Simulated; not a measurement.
# VPt3: one candidate structure, part 3 of 3

Where does VPt3 go from the start given, structure listed in a database for this formula (R-3m, No. 166)?

DFT PBE, scalar-relativistic, plane waves, PAW.

## Step 4: A further run, with the input changed

The input, input.yaml:

```yaml
crystal:
  lattice:
    - [1.3827303935, 0.7983197649, 9.0945751523]
    - [-1.3827303935, 0.7983197649, 9.0945751523]
    - [0.0, -1.5966395299, 9.0945751523]
  atoms:
    - { symbol: V, position: [0.0, 0.0, 0.0] }
    - { symbol: Pt, position: [0.2561059461, 0.2561059461, 0.2561059461] }
    - { symbol: Pt, position: [0.5, 0.5, 0.5] }
    - { symbol: Pt, position: [0.7438940539, 0.7438940539, 0.7438940539] }
basis:
  ecutwfc: "80 eV"
kpoints:
  mp_grid: { grid: [18, 18, 18] }
hamiltonian:
  xc: pbe
scf:
  occupations: { method: gaussian, width: 0.1 }
  max_iter: 50
output:
  forces: true
  eigenvalues: true
  stress: true
```

Launch:

```
$ dft run input.yaml --threads 4 --pin off --max-ram 10240MiB --backend cpu --events-out ev --progress --plain --runs-dir out
```

The log of the run, cut to the lines that bear on the results:

```text
Warning: basis.ecutwfc = 80 eV is below the records' recommended 420 eV, and the density's cutoff is lower with it unless basis.ecutrho_ratio is high enough to keep the records' density cutoff: compare with a run at a higher cutoff
Warning: RAYON_NUM_THREADS=4 ignored (pool sized by the plan → 4); use --threads N
[...]
Pseudopotentials: kind: paw
Pseudopotential: V, paw, valence charge 13, recommended cutoff 420 eV (normal), V.paw
Pseudopotential: Pt, paw, valence charge 18, recommended cutoff 420 eV (normal), Pt.paw
Functional definition: PBE
[...]
E sigma→0 (E₀):  -39154.715997 eV
Entropy (-TS):   -0.016583 eV (-4.146 meV/atom)
Fermi energy:    30.328025 eV
[...]
--- Forces (eV/Å), atoms counted from 1 ---
  atom   1  V      0.00000000     0.00000000    -0.00000000
  atom   2  Pt     0.00000000    -0.00000000     5.60341384
  atom   3  Pt     0.00000000    -0.00000000     0.00000000
  atom   4  Pt     0.00000000     0.00000000    -5.60341384
[...]
--- Stress (GPa, compression-positive) ---
     -448.405752       0.000000       0.000000
        0.000000    -448.405752      -0.000000
        0.000000      -0.000000    -408.278779
  P = ⅓ Tr σ = -435.0301 GPa (-4350.301 kbar)
--- Band table (eV; the first three rows and the last of 580) ---
[...]
```

It took 7 s on 4 threads of Intel Xeon Platinum 8259CL at 2.50GHz (Skylake/Cascade Lake), shared host; peak memory 0.56 GiB.

## Step 5: Can this result be trusted?

This run ends as converged, with warnings (cutoff below recommended). It gives a pressure of -435 GPa and a largest force of 5.6 eV/Å, far from the sound run.

Look at the input: basis.ecutwfc is 80 eV. With so few plane waves the basis is incomplete by a wide margin. The potentials' recommended cutoff is 420 eV.

To undo it: set basis.ecutwfc to 420.

```csv
run,ending,energy change,pressure (GPa),gap (eV),force (eV/Å),cycles,time
step 3,converged,0,0.0,0.00,0.00,-,2.7 min
altered,converged,+332.00 eV/atom,-435.0,0.00,5.60,11,7 s
```

Changing the cutoff moves the energy by +332.00 eV/atom, and the pressure goes from 0.0 to -435.0 GPa and the largest force goes from 0.00 to 5.60 eV/Å. The lower cutoff gives the higher energy: the smaller basis describes the state less well. The log warns that the cutoff is under what these potentials recommend, so the shift is basis error.

## Step 6: Results

What follows sums up all 3 parts. Changes of volume or cell count from the first structure of part 1.

Formation energies count from the elements, computed with the same settings in runs not shown here.

| quantity | value |
| --- | --- |
| cell (conventional) | a = 2.765 Å, b = 2.765 Å, c = 27.284 Å, α = 90.00°, β = 90.00°, γ = 120.00° |
| space group | R-3m (No. 166) |
| volume | 15.06 Å³/atom |
| gap on the mesh | none (metal) |
| formation energy from the elements | -0.315 eV/atom |

The space group stayed R-3m, and from the first guess the volume went from 15.11 to 15.06 Å³/atom. With -0.31 eV/atom it lies under the elements, which doesn't yet make it stable against other compounds of them. The runs treat Pt without spin-orbit coupling.
